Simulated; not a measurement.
# Na2BrCl: energies, forces and stress near the listed structure, part 2 of 2

Aim: see how energy, forces, stress and gap of Na2BrCl answer to moves of single atoms, further strains and shifts, other functionals. Nothing is relaxed unless a step says so.

DFT PBEsol, scalar-relativistic, plane waves, PAW. The steps go on from the part before.

### 6 Another functional, on a distorted cell: LDA

The change: strain xx, yy, zz, yz, xz, xy = +2.3, +2.3, +5.3, +0.0, +0.0, +0.0 %; atoms moved by 0.03 Å root mean square, at most 0.04 Å.

The input, input.yaml:

```yaml
crystal:
  lattice:
    - [2.0832195022, 1.2027473403, 7.0121958344]
    - [-2.0832195022, 1.2027473403, 7.0121958344]
    - [0.0, -2.4054946807, 7.0121958344]
  atoms:
    - { symbol: Na, position: [0.2520689057, 0.2520689057, 0.2520689057] }
    - { symbol: Na, position: [0.7479310943, 0.7479310943, 0.7479310943] }
    - { symbol: Br, position: [0.5, 0.5, 0.5] }
    - { symbol: Cl, position: [0.0, 0.0, 0.0] }
basis:
  ecutwfc: 420
kpoints:
  mp_grid: { grid: [9, 9, 9] }
hamiltonian:
  xc: lda
scf:
  occupations: { method: gaussian, width: 0.02 }
output:
  forces: true
  stress: true
  eigenvalues: true
  populations: true
```

On the command line:

```console
> dft run input.yaml --threads 1 --pin off --max-ram 1331MiB --backend cpu --events-out ev --progress --plain --runs-dir out
```

What it wrote (excerpt; [...] marks lines left out):

```text
Warning: RAYON_NUM_THREADS=1 ignored (pool sized by the plan → 1); use --threads N
[...]
Pseudopotentials: kind: paw
Pseudopotential: Na, paw, valence charge 9, recommended cutoff 420 eV (normal), Na.paw
Pseudopotential: Br, paw, valence charge 7, recommended cutoff 420 eV (normal), Br.paw
Pseudopotential: Cl, paw, valence charge 7, recommended cutoff 420 eV (normal), Cl.paw
Functional definition: SPW92
[...]
Crystal: 4 atoms, lattice volume = 105.418 Å³
Basis set: ecut = 420 eV, 2033 PW (Γ), FFT grids on a1−a3, a2−a3, a3
Bands: 20, of which v1, the nominal top of the filled ones, is band 16 counted from 1 (15 counted from 0)
Symmetry: 12 space group operations
Space group: R-3m (ITA 166), of the structure as read, at distance tolerance 4.7e-5 Å
k-points: 85 of 729
[...]
E sigma→0 (E₀):  -6677.719064 eV
Fermi energy:    2.611132 eV
[...]
--- Forces (eV/Å), atoms counted from 1 ---
  atom   1  Na     0.00000000    -0.00000000     0.10844259
  atom   2  Na    -0.00000000     0.00000000    -0.10844259
  atom   3  Br    -0.00000000     0.00000000     0.00000000
  atom   4  Cl     0.00000000     0.00000000     0.00000000
[...]
--- Stress (GPa, compression-positive) ---
       -3.031368       0.000000      -0.000000
        0.000000      -3.031368       0.000000
       -0.000000       0.000000      -3.670253
  P = ⅓ Tr σ = -3.2443 GPa (-32.443 kbar)
--- Band table (eV; the first three rows and the last of 85) ---
  k-point 0: bands = ["-48.3220", "-48.3217", "-20.8335", "-20.8232", "-20.8232", "-20.8222", "-20.8222", "-20.8188", "-12.0914", "-11.8607", "-1.3911", "0.1256", "0.1256", "0.4146", "0.7435", "0.7435", "4.4787", "6.7940", "9.6794", "10.3682"]
[...]
--- Löwdin populations: 4 sites ---
  site symbol       q [e]
     0     Na      8.3388
     1     Na      8.3388
     2     Br      7.5877
     3     Cl      7.6484
  spilling = 0.002698 (of n_electrons = 32.000000)
```

Wall time 21 s (1 thread of an x86-64 CPU, shared host); peak memory 0.43 GiB.

Per atom:

```tsv
atom	Löwdin electrons
Na1	8.34
Na2	8.34
Br3	7.59
Cl4	7.65
```

### 7 A further run, with the input changed

Changes to input.yaml since step 6:

```diff
@@ -6,3 +6,3 @@
   atoms:
-    - { symbol: Na, position: [0.2520689057, 0.2520689057, 0.2520689057] }
+    - { symbol: NAx, position: [0.2520689057, 0.2520689057, 0.2520689057] }
     - { symbol: Na, position: [0.7479310943, 0.7479310943, 0.7479310943] }
@@ -18,6 +18,6 @@
   occupations: { method: gaussian, width: 0.02 }
+  max_iter: 60
 output:
   forces: true
+  eigenvalues: true
   stress: true
-  eigenvalues: true
-  populations: true
```

On the command line:

```console
> dft run input.yaml --threads 1 --pin off --max-ram 1331MiB --backend cpu --events-out ev --progress --plain --runs-dir out
```

What it wrote:

```text
Error: YAML parse error: error: line 7 column 17: `NAx` is not an element symbol (H … Og, case-exact)
 --> <input>:7:17
  |
5 |     - [0.0, -2.4054946807, 7.0121958344]
6 |   atoms:
7 |     - { symbol: NAx, position: [0.2520689057, 0.2520689057, 0.2520689057] }
  |                 ^ `NAx` is not an element symbol (H … Og, case-exact)
8 |     - { symbol: Na, position: [0.7479310943, 0.7479310943, 0.7479310943] }
9 |     - { symbol: Br, position: [0.5, 0.5, 0.5] }
  |
```

Run time: 0.02 s. Hardware: 1 thread, shared host; peak memory 0.05 GiB.

### 8 Diagnosis

The run ended at the input check. It says: «line 7 column 17: `NAx` is not an element symbol (H … Og, case-exact)»

The element symbol can't be resolved, so no basis or potential can be found for that atom.

Remedy: mend the symbol.

### 9 One atom moved

What differs from the listed cell: atom 2 (Na) moved by 0.09 Å.

The input, input.yaml:

```yaml
crystal:
  lattice:
    - [2.0360244553, 1.1754992673, 6.6581171636]
    - [-2.0360244553, 1.1754992673, 6.6581171636]
    - [0.0, -2.3509985347, 6.6581171636]
  atoms:
    - { symbol: Na, position: [0.25419295, 0.25419295, 0.25419295] }
    - { symbol: Na, position: [0.7679089456, 0.7237051544, 0.74580705] }
    - { symbol: Br, position: [0.5, 0.5, 0.5] }
    - { symbol: Cl, position: [0.0, 0.0, 0.0] }
basis:
  ecutwfc: 420
kpoints:
  mp_grid: { grid: [9, 9, 9] }
hamiltonian:
  xc: pbesol
scf:
  occupations: { method: gaussian, width: 0.02 }
output:
  forces: true
  stress: true
  eigenvalues: true
```

On the command line:

```console
> dft run input.yaml --threads 1 --pin off --max-ram 1331MiB --backend cpu --events-out ev --progress --plain --runs-dir out
```

What it wrote:

```text
Warning: RAYON_NUM_THREADS=1 ignored (pool sized by the plan → 1); use --threads N
basis.fft_grid_basis auto: the FFT boxes are laid along the combinations [[1, 0, -1], [0, 1, -1], [0, 0, 1]] of the cell's own vectors, 4.072, 4.072 and 7.061 Å long. The dense box has 30×30×48 points. Along the cell's own vectors, as sized, it would have 48×48×48, 2.56 times as many. basis.fft_grid_basis: typed keeps the cell's own vectors: state it where this run's energies or levels are differenced outside the engine with another run's, or held beside a run that keeps those vectors.
[... 8 set-up lines as earlier in the session ...]
Crystal: 4 atoms, lattice volume = 95.611 Å³
Basis set: ecut = 420 eV, 1865 PW (Γ), FFT grids on a1−a3, a2−a3, a3, exchange–correlation on 60×60×96 points (8 copies of the dense FFT grid, shifted against one another)
Bands: 20, of which v1, the nominal top of the filled ones, is band 16 counted from 1 (15 counted from 0)
[... 1 set-up line as earlier in the session ...]
Space group: P1 (ITA 1), of the structure as read, at distance tolerance 4.6e-5 Å
k-points: 365 of 729 (time reversal used)
[... 13 set-up lines as earlier in the session ...]
SCF iter   1: F=—  HF=-6755.735741 eV  |F-HF|=—  |Δ(HF+E_count)|=         —  Δρ=2.67e-3  dr2=7.30e-3  ethr=1.77e-3  ⟨swp⟩=6.5  Hψ=34217  notcnv=0
preconditioner: auto → Resta (q_TF=auto, 2.273 Å⁻¹)  ε∞=2.7  [insulator: Δε(μ)=4.176 eV  Ē_g=11.722 eV  σ=0.020 eV  W_gap=1.00  n_scr=22 (ndim 8)  ℏωp=15.2 eV  f_vac=0.016  D(μ)=0.00/eV (n_scr^D=0)  ε∞_Penn≈2.7]
SCF iter   2: F=—  HF=-6755.730745 eV  |F-HF|=—  |Δ(HF+E_count)|=   5.00e-3  Δρ=1.42e-3  dr2=3.06e-3  ethr=2.28e-5  ⟨swp⟩=3.0  Hψ=17343  notcnv=0
SCF iter   3: F=—  HF=-6755.730117 eV  |F-HF|=—  |Δ(HF+E_count)|=   6.28e-4  Δρ=5.84e-4  dr2=2.77e-4  ethr=9.55e-6  ⟨swp⟩=2.0  Hψ=11693  notcnv=0
SCF iter   4: F=—  HF=-6755.730050 eV  |F-HF|=—  |Δ(HF+E_count)|=   6.68e-5  Δρ=1.69e-4  dr2=2.19e-5  ethr=8.65e-7  ⟨swp⟩=2.0  Hψ=10060  notcnv=0
SCF iter   5: F=—  HF=-6755.730071 eV  |F-HF|=—  |Δ(HF+E_count)|=   2.12e-5  Δρ=3.50e-5  dr2=1.88e-6  ethr=6.83e-8  ⟨swp⟩=2.0  Hψ=9501  notcnv=0
SCF iter   6: F=—  HF=-6755.730072 eV  |F-HF|=—  |Δ(HF+E_count)|=   2.83e-7  Δρ=9.37e-6  dr2=1.07e-7  ethr=5.88e-9  ⟨swp⟩=3.0  Hψ=12916  notcnv=0
```

It took 98 s on 1 thread of an x86-64 CPU, shared host.

Time ran out before the run ended; nothing from it is used below.

### 10 Summary of results

What follows sums up all 2 parts.

```
step                                          case  energy (meV/atom)  pressure (GPa)  largest force (eV/Å)  gap on the mesh (eV)
   2                a distortion of lower symmetry               +0.0             2.4                  0.15                  4.03
   3                    a change within a subgroup              -20.1             1.4                  0.24                  3.99
   4                    a change within a subgroup               +6.7             3.7                  0.19                  4.63
   5               a change within the space group              +88.2             2.9                  1.24                  4.30
   6  another functional, on a distorted cell: LDA                n/a            -3.2                  0.11                  3.74
   9                                one atom moved            timeout
```

Energies are counted from step 2, with the smearing taken to zero. Other atoms or functionals have another zero of energy (n/a). 

**Reading.** Among the distorted cells of the listed formula and level the largest force, 1.24 eV/Å, comes in step 5, shared by 2 atoms. Among the distorted cells of the listed formula and level the gap runs from 3.99 eV to 4.63 eV.

These are semilocal Kohn-Sham gaps, which aren't the measured quantity. Such gaps usually fall short of the measured ones.
